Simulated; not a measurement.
# TaN: response to strain, part 2 of 2

TaN is deformed so: equal xy, yz and zx engineering shear strains of -1 %. What stress and forces result, by LAPW, PAW and all-electron datasets made for the crystal?

DFT PBE; a database cell (COD). «Crystal datasets» are all-electron PAW datasets made for this crystal. Earlier steps stand in the parts before.

## (5) All-electron PAW on datasets made for the crystal

input.yaml

```yaml
crystal:
  lattice:
    - [5.1960008669, -0.0259800043, -0.0259800043]
    - [-2.6204997771, 4.512858751, -0.0095093416]
    - [-0.014555, -0.014555, 2.911]
  atoms:
    - { symbol: Ta, position: [0.3333333333, 0.6666666667, 0.5] }
    - { symbol: Ta, position: [0.6666666667, 0.3333333333, 0.5] }
    - { symbol: Ta, position: [0.0, 0.0, 0.0] }
    - { symbol: "N", position: [0.39285, 0.0, 0.0] }
    - { symbol: "N", position: [0.60715, 0.60715, 0.0] }
    - { symbol: "N", position: [0.0, 0.39285, 0.0] }
kpoints:
  mp_grid: { grid: [6, 6, 9] }
scf:
  occupations: { method: fermi_dirac, width: 0.01 }
hamiltonian:
  xc: pbe
  pseudopotentials: { kind: all_electron, datasets: crystal }
output:
  forces: true
  stress: true
  eigenvalues: true
  efg: { contact_densities: true }
```

Launch:

```console
> dft run input.yaml --threads 2 --pin off --max-ram 6144MiB --backend cpu --events-out ev --progress --plain --runs-dir out
```

The program printed:

```text
hamiltonian.pseudopotentials.datasets: crystal makes datasets for this crystal and solves the spheres of its atoms anew in each pass: cutoff 520.0 eV, the density's 2080.0 eV; for an error of 0.50 meV an atom under PBE, 3.0 meV for the cell; an energy difference from a run of another recipe may be off by several times the error for the cell, under r2SCAN by more, where some 0.1 meV an atom stays at smaller errors; N in spheres of 0.831 Å, 5 of its electrons in bands; Ta in spheres of 1.201 Å, 27 of its electrons in bands
band count auto-derived: 64 (N_el = 96.0; filled up to band 48; 58 by the electrons, moments and atoms)
Ta: output.efg is read without spin–orbit coupling, which moves field gradients at and beside such atoms by some per cent and up to a factor of two; PAW files take it under magnetization.noncollinear and magnetization.spin_orbit
Engine: dft
Pseudopotentials: kind: all_electron
Pseudopotential: Ta, paw, valence charge 27, recommended cutoff 520 eV (normal), Koelling and Harmon's equation, gaussian nucleus
Pseudopotential: N, paw, valence charge 5, recommended cutoff 520 eV (normal), Koelling and Harmon's equation, gaussian nucleus
Functional definition: PBE
  parameter kappa = 0.804
  parameter beta = 0.06672455060314922
  exchange = pbe_x(kappa = kappa, mu = beta*pi^2/3)
  correlation = pbe_c(beta = beta)
Crystal: 6 atoms, lattice volume = 68.058 Å³
Basis set: ecut = 520 eV, 1837 PW (Γ), exchange–correlation on 80×80×48 points (8 copies of the dense FFT grid, shifted against one another)
Bands: 64, of which v1, the nominal top of the filled ones, is band 48 counted from 1 (47 counted from 0)
Symmetry: 1 space group operations
Space group: P1 (ITA 1), of the structure as read, at distance tolerance 4.1e-5 Å
k-points: 164 of 324 (time reversal used)
Non-local potential: Ta, projectors of the file, l = 0: 2, l = 1: 2, l = 2: 1, l = 3: 2
Non-local potential: N, projectors of the file, l = 0: 1, l = 1: 1
PAW form: soft (Blöchl's): semilocal exchange-correlation on the pseudo side does not see the compensation charge
PAW one-centre angular grid: Ta, 590 points (default); XC on its mesh's 1779 points in the sphere
PAW one-centre angular grid: N, 110 points (default); XC on its mesh's 1895 points in the sphere
Initial density: superposition of atomic densities (neutral atoms: chi_scale 0, normalization atom)
Initial wavefunctions: pseudopotential atomic-orbital guess
Functional: x = pbe(κ = 0.804, μ = 0.2195149727645171), c = pbe(β = 0.06672455060314922)
iter 1 solved again at ethr=3.89e-2 eV; its pass at ethr=1.00e-1 eV (dr2=3.74e1 eV) is discarded
SCF iter   1: F=—  HF=-1278194.189793 eV  |F-HF|=—  |Δ(HF+E_count)|=         —  Δρ=2.13e-1  dr2=3.64e1  ethr=3.89e-2  ⟨swp⟩=2.0  Hψ=49507  notcnv=0
preconditioner: auto → Kerker (q_TF=auto, 2.889 Å⁻¹)  [metal: Δε(μ)=0.011 eV  Ē_g=23.276 eV  σ=0.010 eV  W_gap=0.26  n_scr=32 (ndim 8)  ℏωp=42.7 eV  f_vac=0.000  D(μ)=1.40/eV (n_scr^D=6)]
SCF iter   2: F=—  HF=-1278185.972002 eV  |F-HF|=—  |Δ(HF+E_count)|=    8.22e0  Δρ=7.27e-2  dr2=4.60e0  ethr=3.79e-2  ⟨swp⟩=3.1  Hψ=22934  notcnv=0  defer=1
preconditioner: auto → Resta (q_TF=auto, 2.889 Å⁻¹)  ε∞=4.2  [insulator: Δε(μ)=0.136 eV  Ē_g=23.728 eV  σ=0.010 eV  W_gap=0.52  n_scr=32 (ndim 8)  ℏωp=42.7 eV  f_vac=0.000  D(μ)=0.33/eV (n_scr^D=0)  ε∞_Penn≈4.2]
iter 3 solved again at ethr=3.91e-4 eV; its pass at ethr=4.79e-3 eV (dr2=3.75e-1 eV) is discarded
SCF iter   3: F=—  HF=-1278184.656211 eV  |F-HF|=—  |Δ(HF+E_count)|=    1.32e0  Δρ=3.48e-2  dr2=3.77e-1  ethr=3.91e-4  ⟨swp⟩=2.0  Hψ=46169  notcnv=0
SCF iter   4: F=—  HF=-1278184.658785 eV  |F-HF|=—  |Δ(HF+E_count)|=   2.57e-3  Δρ=1.44e-2  dr2=5.79e-2  ethr=3.91e-4  ⟨swp⟩=3.0  Hψ=26282  notcnv=0  defer=2
SCF iter   5: F=—  HF=-1278184.656659 eV  |F-HF|=—  |Δ(HF+E_count)|=   2.13e-3  Δρ=3.03e-3  dr2=5.32e-3  ethr=6.03e-5  ⟨swp⟩=3.1  Hψ=26887  notcnv=0  defer=3
SCF iter   6: F=—  HF=-1278184.657042 eV  |F-HF|=—  |Δ(HF+E_count)|=   3.84e-4  Δρ=8.06e-4  dr2=4.14e-4  ethr=5.54e-6  ⟨swp⟩=3.1  Hψ=25677  notcnv=0  defer=2
SCF iter   7: F=—  HF=-1278184.657064 eV  |F-HF|=—  |Δ(HF+E_count)|=   2.21e-5  Δρ=3.57e-4  dr2=1.47e-4  ethr=4.31e-7  ⟨swp⟩=3.0  Hψ=23738  notcnv=0  defer=2
SCF iter   8: F=—  HF=-1278184.657019 eV  |F-HF|=—  |Δ(HF+E_count)|=   4.55e-5  Δρ=1.48e-4  dr2=9.62e-6  ethr=1.53e-7  ⟨swp⟩=3.0  Hψ=23145  notcnv=0  defer=2
SCF iter   9: F=—  HF=-1278184.656995 eV  |F-HF|=—  |Δ(HF+E_count)|=   2.38e-5  Δρ=4.14e-5  dr2=1.17e-6  ethr=1.00e-8  ⟨swp⟩=3.0  Hψ=19339  notcnv=0  defer=1
SCF iter  10: F=-1278184.656995 eV  HF=-1278184.656995 eV  |F-HF|=2.51e-8  |Δ(HF+E_count)|=   5.08e-8  Δρ=8.40e-6  dr2=5.45e-8  ethr=1.22e-9  ⟨swp⟩=3.0  Hψ=20027  notcnv=0  defer=1
SCF 1 converged in 10 iterations: F = -1278184.656995 eV  dr2 = 5.45e-8
  Residual-converged pass: ⟨swp⟩=3.1  Hψ=19935  notcnv=0  max |occ|·‖R‖ = 6.5e-6 eV (tolerance 6.7e-6 eV)  dr2=5.49e-8  dr2_onsite=4.71e-8  max |Δocc| = 3.5e-10
SCF converged after 10 iterations
Free energy (F): -1278184.656995 eV
Harris-Foulkes:  -1278184.656995 eV  (|F-HF|=2.51e-8)
Internal energy: -1278184.656424 eV  (E = F + TS)
E sigma→0 (E₀):  -1278184.656710 eV
Entropy (-TS):   -0.000571 eV (-0.095 meV/atom)
Past the cutoff: the bands carry plane waves up to 1.75 times it, of which those up to 1.5 times it add -0.000300 eV an atom, each by itself; the spheres take 0.000163 eV an atom off the energy for waves past 1.75 times it
By the cutoff:   a pressure is off by up to 0.007 GPa (1.2 times the spheres' own share and the shells' term, over an atom's volume, and 0.004 GPa: a bound that held against runs at twice the plane waves)
Past the cutoffs: a stress includes 0.0022 GPa for waves and charges beyond them, in addition to the slope of what the spheres take
In the spheres:  the bands' charges fall short by 1.6e-6 e at most (sound up to 1e-3)
Fermi energy:    24.652172 eV
--- Per-component energies (eV) ---
  The terms above E_closure are by the made datasets' own strengths, without shells solved beside the bands.
--- Forces (eV/Å), atoms counted from 1 ---
  atom   1  Ta     0.06178630     0.05438839     0.00762192
  atom   2  Ta    -0.06112320     0.05327152     0.00265829
  atom   3  Ta     0.00250459     0.13151975     0.00008084
  atom   4  N      0.03135638    -0.06290714    -0.04320562
  atom   5  N     -0.03183776    -0.11801389     0.05141894
  atom   6  N     -0.00268680    -0.05824143    -0.01857490
  max |Σ_I F_I| component: 1.72e-5 eV/Å
--- Stress (GPa, compression-positive) ---
        5.230119       1.966990       1.975668
        1.966990       5.226561       1.967631
        1.975668       1.967631       4.811961
  P = ⅓ Tr σ = 5.0895 GPa (50.895 kbar)
--- PAW observables at the nuclei: V_zz in 10²¹ V/m², potentials from the cell's mean, atoms counted from 1 ---
  atom   1  Ta V_zz =   -18.480791   η = 0.1000   by run symmetry: allowed
            electrostatic potential = -14499.173002 V   contact ρ = 8150575.880026 e/Å³
  atom   2  Ta V_zz =   -18.480858   η = 0.1000   by run symmetry: allowed
            electrostatic potential = -14499.173004 V   contact ρ = 8150575.879981 e/Å³
  atom   3  Ta V_zz =   +10.787639   η = 0.1311   by run symmetry: allowed
            electrostatic potential = -14499.762834 V   contact ρ = 8150636.637078 e/Å³
  atom   4  N  V_zz =    -1.393941   η = 0.3824   by run symmetry: allowed
            electrostatic potential = -528.683871 V   contact ρ = 1414.271291 e/Å³
  atom   5  N  V_zz =    -1.467920   η = 0.2630   by run symmetry: allowed
            electrostatic potential = -528.677461 V   contact ρ = 1414.280040 e/Å³
  atom   6  N  V_zz =    -1.315809   η = 0.5018   by run symmetry: allowed
            electrostatic potential = -528.690271 V   contact ρ = 1414.262908 e/Å³
--- Band table (eV; the first three rows and the last of 164) ---
  k-point 0: bands = ["-44.6907", "-44.6458", "-44.0559", "-11.5165", "-11.5109", "-11.1631", "-11.1593", "-10.9868", "-10.8786", "-10.7243", "-10.7213", "-10.1079", "3.5203", "3.5213", "3.5224", "3.5378", "3.5393", "3.5421", "3.5442", "3.5458", "3.5514", "3.5524", "3.5735", "3.5767", "3.5816", "3.5995", "4.0891", "4.1260", "4.1492", "4.1495", "4.1569", "4.1582", "4.2133", "6.3742", "9.0453", "9.0696", "15.3135", "18.0973", "18.1443", "18.2100", "18.9159", "18.9395", "19.6162", "19.7077", "20.4190", "21.3329", "22.7742", "23.7611", "23.7629", "25.2732", "25.2861", "26.5159", "26.5847", "26.6086", "27.2077", "27.8581", "27.9002", "29.8631"]
  k-point 1: bands = ["-44.6854", "-44.6407", "-44.0513", "-11.4993", "-11.4938", "-11.1453", "-11.1411", "-11.0922", "-10.9727", "-10.7227", "-10.7203", "-10.1889", "3.5219", "3.5226", "3.5243", "3.5381", "3.5396", "3.5422", "3.5476", "3.5494", "3.5507", "3.5514", "3.5737", "3.5755", "3.5768", "3.5936", "4.0909", "4.1262", "4.1485", "4.1489", "4.1596", "4.1609", "4.2074", "6.6019", "8.9836", "9.0060", "15.7214", "17.8821", "17.9222", "18.3969", "18.8175", "18.8526", "19.5633", "19.6357", "19.7679", "21.7907", "23.2819", "23.2860", "23.3501", "25.8752", "25.8880", "26.6180", "26.6643", "26.7310", "27.4400", "27.8802", "27.9388", "29.7364"]
  k-point 2: bands = ["-44.6721", "-44.6279", "-44.0398", "-11.4556", "-11.4503", "-11.3518", "-11.2054", "-11.0982", "-11.0920", "-10.7205", "-10.7199", "-10.3898", "3.5192", "3.5198", "3.5292", "3.5415", "3.5431", "3.5436", "3.5495", "3.5498", "3.5584", "3.5600", "3.5618", "3.5741", "3.5771", "3.5796", "4.0944", "4.1267", "4.1465", "4.1468", "4.1668", "4.1682", "4.1933", "7.2073", "8.8201", "8.8375", "16.8074", "17.3776", "17.4133", "17.9779", "18.6201", "18.6285", "19.3945", "19.4049", "19.4788", "22.8013", "22.8247", "23.0699", "24.6501", "26.1140", "26.1714", "26.7551", "26.7996", "27.2998", "28.0408", "28.3428", "28.4206", "29.5419"]
  k-point 163: bands = ["-44.6334", "-44.6174", "-44.0181", "-11.7760", "-11.6844", "-11.4012", "-11.2919", "-11.0979", "-10.9547", "-10.7401", "-10.7207", "-10.7025", "3.4994", "3.5094", "3.5257", "3.5419", "3.5484", "3.5499", "3.5529", "3.5542", "3.5607", "3.5627", "3.5714", "3.5762", "3.5777", "3.5827", "4.0964", "4.1272", "4.1423", "4.1425", "4.1696", "4.1803", "4.1820", "8.2444", "8.6094", "8.8727", "16.1295", "16.6327", "17.1039", "17.3173", "17.7554", "18.4185", "19.2739", "19.7865", "20.6755", "21.5520", "22.7707", "23.7769", "25.2476", "26.0210", "27.7215", "28.0134", "28.0351", "28.2934", "28.7954", "29.2091", "30.0717", "30.2814"]
```

It took 2.8 min on 2 threads of Intel Xeon 6975P-C (Granite Rapids), shared host; peak memory 4.2 GiB.

This run gives: pressure 5.09 GPa; no gap; largest force 0.133 eV/Å; Vzz Ta1 -18.48 (η = 0.10), Ta2 -18.48 (η = 0.10), Ta3 10.79 (η = 0.13), N4 -1.39 (η = 0.38) (10²¹ V/m²).

## (6) Side by side

Stress (GPa, compression positive):

```tsv
method	xx	yy	zz	yz	xz	xy
LAPW	5.23	5.23	4.82	1.97	1.98	1.97
PAW	5.18	5.17	4.71	1.98	1.99	1.98
crystal datasets	5.23	5.23	4.81	1.97	1.98	1.97
```

Forces (eV/Å):

```tsv
atom	LAPW x	LAPW y	LAPW z	PAW x	PAW y	PAW z	crystal datasets x	crystal datasets y	crystal datasets z
Ta1	0.062	0.054	0.008	0.062	0.055	0.008	0.062	0.054	0.008
Ta2	-0.061	0.053	0.003	-0.061	0.054	0.003	-0.061	0.053	0.003
Ta3	0.003	0.131	0.000	0.003	0.133	0.000	0.003	0.132	0.000
N4	0.031	-0.063	-0.043	0.043	-0.064	-0.044	0.031	-0.063	-0.043
N5	-0.032	-0.118	0.051	-0.038	-0.129	0.052	-0.032	-0.118	0.051
N6	-0.003	-0.058	-0.019	-0.008	-0.049	-0.019	-0.003	-0.058	-0.019
```

```
          method  pressure (GPa)  largest force (eV/Å)  Vzz Ta1 (10²¹ V/m²)  Vzz Ta2 (10²¹ V/m²)  Vzz Ta3 (10²¹ V/m²)  SCF cycles, all passes
            LAPW            5.09                 0.133                    –                    –                    –                      12
             PAW            5.02                 0.145               -20.18               -20.18                13.60                       7
crystal datasets            5.09                 0.133               -18.48               -18.48                10.79                      10
```

## (7) Outcome

The summary covers parts 1 to 2.

```
                                 quantity                                           value
                                 pressure  LAPW 5.09, PAW 5.02, crystal datasets 5.09 GPa
largest shear or deviatoric stress (LAPW)                                        1.98 GPa
```

**Reading.** The largest part of the stress beyond the pressure is 1.98 GPa in size; the atoms are carried along and not relaxed. No run of the undeformed cell stands beside it, so the pressure holds what the given cell had before the change. PAW: stress within 0.11 GPa of LAPW, forces within 12 meV/Å. Crystal datasets: stress within 0.01 GPa of LAPW, forces within 1 meV/Å. Spin-orbit coupling is left out, though the cell holds Ta; in elements this heavy it can shift bands and gaps by tenths of an eV.
